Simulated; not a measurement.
# InGa3N4: H on a N site

Aim: put H on a N site into a supercell of InGa3N4 (P3m1 host), relax it, and see where its spin, its levels and any extra charge sit.

Program: an electronic-structure code. Level of theory: DFT PBE, scalar-relativistic, plane waves, PAW. These are calculated values, not measurements.

## Step 1: The starting structure

It takes space group P3m1 (No. 156, trigonal). The conventional cell has a = 3.306 Å, b = 3.306 Å, c = 10.825 Å, α = 90.00°, β = 90.00°, γ = 120.00°. In (site symmetry 3m) has 4 N at 2.10 to 2.20 Å in its first shell of neighbours. Ga (site symmetry 3m) has 4 N at 1.94 to 2.01 Å in its first shell of neighbours. Ga (site symmetry 3m) has 4 N at 1.97 to 2.01 Å in its first shell of neighbours. N (site symmetry 3m) is surrounded by 1 Ga at 1.94 Å and 3 In at 2.10 Å. N (site symmetry 3m) has 4 Ga at 1.97 to 2.01 Å in its first shell of neighbours. N (site symmetry 3m) is surrounded by 3 Ga at 2.01 Å and 1 In at 2.20 Å.

Coordinates:

```
In Ga N
1.0
     6.61121    0.00000    0.00000
    -3.30561    5.72548    0.00000
     0.00000    0.00000   10.82516
In Ga N
4 12 16
Direct
  0.00000 0.00000 0.99853
  0.00000 0.50000 0.99853
  0.50000 0.00000 0.99853
  0.50000 0.50000 0.99853
  0.33333 0.16667 0.25949
  0.33333 0.66667 0.25949
  0.83333 0.16667 0.25949
  0.83333 0.66667 0.25949
  0.33333 0.16667 0.73801
  0.33333 0.66667 0.73801
  0.83333 0.16667 0.73801
  0.83333 0.66667 0.73801
  0.00000 0.00000 0.49822
  0.00000 0.50000 0.49822
  0.50000 0.00000 0.49822
  0.50000 0.50000 0.49822
  0.33333 0.16667 0.07996
  0.33333 0.66667 0.07996
  0.83333 0.16667 0.07996
  0.83333 0.66667 0.07996
  0.33333 0.16667 0.55597
  0.33333 0.66667 0.55597
  0.83333 0.16667 0.55597
  0.83333 0.66667 0.55597
  0.00000 0.00000 0.31644
  0.00000 0.50000 0.31644
  0.50000 0.00000 0.31644
  0.50000 0.50000 0.31644
  0.00000 0.00000 0.79518
  0.00000 0.50000 0.79518
  0.50000 0.00000 0.79518
  0.50000 0.50000 0.79518
```

The runs take a perfect supercell of 32 atoms; the defect goes to fractional position (0.333, 0.167, 0.080).

## Step 2: The perfect supercell

File input.yaml:

```yaml
crystal:
  lattice:
    - [6.611212, 0.0, 0.0]
    - [-3.305606, 5.725478, 0.0]
    - [0.0, 0.0, 10.825164]
  atoms:
    - { symbol: In, position: [0.0, 0.0, 0.998534] }
    - { symbol: In, position: [0.0, 0.5, 0.998534] }
    - { symbol: In, position: [0.5, 0.0, 0.998534] }
    - { symbol: In, position: [0.5, 0.5, 0.998534] }
    - { symbol: Ga, position: [0.333333, 0.166667, 0.259491] }
    - { symbol: Ga, position: [0.333333, 0.666667, 0.259491] }
    - { symbol: Ga, position: [0.833333, 0.166667, 0.259491] }
    - { symbol: Ga, position: [0.833333, 0.666667, 0.259491] }
    - { symbol: Ga, position: [0.333333, 0.166667, 0.738009] }
    - { symbol: Ga, position: [0.333333, 0.666667, 0.738009] }
    - { symbol: Ga, position: [0.833333, 0.166667, 0.738009] }
    - { symbol: Ga, position: [0.833333, 0.666667, 0.738009] }
    - { symbol: Ga, position: [0.0, 0.0, 0.498224] }
    - { symbol: Ga, position: [0.0, 0.5, 0.498224] }
    - { symbol: Ga, position: [0.5, 0.0, 0.498224] }
    - { symbol: Ga, position: [0.5, 0.5, 0.498224] }
    - { symbol: "N", position: [0.333333, 0.166667, 0.079963] }
    - { symbol: "N", position: [0.333333, 0.666667, 0.079963] }
    - { symbol: "N", position: [0.833333, 0.166667, 0.079963] }
    - { symbol: "N", position: [0.833333, 0.666667, 0.079963] }
    - { symbol: "N", position: [0.333333, 0.166667, 0.555965] }
    - { symbol: "N", position: [0.333333, 0.666667, 0.555965] }
    - { symbol: "N", position: [0.833333, 0.166667, 0.555965] }
    - { symbol: "N", position: [0.833333, 0.666667, 0.555965] }
    - { symbol: "N", position: [0.0, 0.0, 0.316436] }
    - { symbol: "N", position: [0.0, 0.5, 0.316436] }
    - { symbol: "N", position: [0.5, 0.0, 0.316436] }
    - { symbol: "N", position: [0.5, 0.5, 0.316436] }
    - { symbol: "N", position: [0.0, 0.0, 0.795179] }
    - { symbol: "N", position: [0.0, 0.5, 0.795179] }
    - { symbol: "N", position: [0.5, 0.0, 0.795179] }
    - { symbol: "N", position: [0.5, 0.5, 0.795179] }
basis:
  ecutwfc: 420
  fft_grid_basis: typed
kpoints:
  mp_grid: { grid: [3, 3, 1] }
hamiltonian:
  xc: pbe
  pseudopotentials: { kind: paw }
scf:
  occupations: { method: gaussian, width: 0.05 }
output:
  forces: true
  stress: false
  eigenvalues: true
  bader: false
  write_density: true
  volumetric_format: npy
```

Command:

```console
$ dft run input.yaml --threads 4 --pin off --max-ram 10240MiB --backend cpu --events-out ev --progress --plain --runs-dir out
```

What it wrote (excerpt; [...] marks lines left out):

```text
Warning: the atoms were moved onto the symmetric positions of the space group found under crystal.symmetry.tolerance 1.0e-5 (fractional; no operation is sought that the atoms, as they stand in a round, miss by more than twice it, and no atom is moved by as much as it), and the run uses [...]
Warning: RAYON_NUM_THREADS=4 ignored (pool sized by the plan → 4); use --threads N
[...]
Pseudopotentials: kind: paw
Pseudopotential: In, paw, valence charge 13, recommended cutoff 420 eV (normal), In.paw
Pseudopotential: Ga, paw, valence charge 13, recommended cutoff 420 eV (normal), Ga.paw
Pseudopotential: N, paw, valence charge 5, recommended cutoff 420 eV (normal), N.paw
Functional definition: PBE
[...]
Crystal: 32 atoms, lattice volume = 409.758 Å³
[...]
k-points: 3 of 9 (time reversal used)
[...]
SCF iter   1: F=—  HF=-73939.606411 eV  |F-HF|=—  |Δ(HF+E_count)|=         —  Δρ=2.21e-3  dr2=3.22e-2  ethr=1.77e-3  ⟨swp⟩=6.0  Hψ=1930  notcnv=0  defer=2
[...]
SCF iter   8: F=-73939.604526 eV  HF=-73939.604526 eV  |F-HF|=4.37e-11  |Δ(HF+E_count)|=   2.72e-7  Δρ=3.16e-6  dr2=3.68e-8  ethr=3.47e-11  ⟨swp⟩=9.3  Hψ=2111  notcnv=0
[...]
SCF converged after 8 iterations
Free energy (F): -73939.604526 eV
[...]
E sigma→0 (E₀):  -73939.604526 eV
Fermi energy:    9.785582 eV
[...]
--- Forces (eV/Å), atoms counted from 1 ---
  atom   1  In     0.00000000    -0.00000000    -0.00946990
  atom   2  In     0.00000000    -0.00000000    -0.00946990
  atom   3  In    -0.00000000    -0.00000000    -0.00946990
  atom   4  In    -0.00000000    -0.00000000    -0.00946990
  atom   5  Ga     0.00000000     0.00000000    -0.02274695
  atom   6  Ga     0.00000000     0.00000000    -0.02274695
  atom   7  Ga    -0.00000000     0.00000000    -0.02274695
  atom   8  Ga     0.00000000     0.00000000    -0.02274695
[...]
--- Band table (eV) ---
[...]
```

It took 6.6 s on 4 threads of Arm Neoverse V1, shared host; peak memory 1.2 GiB.

[end of part 1 of 3]
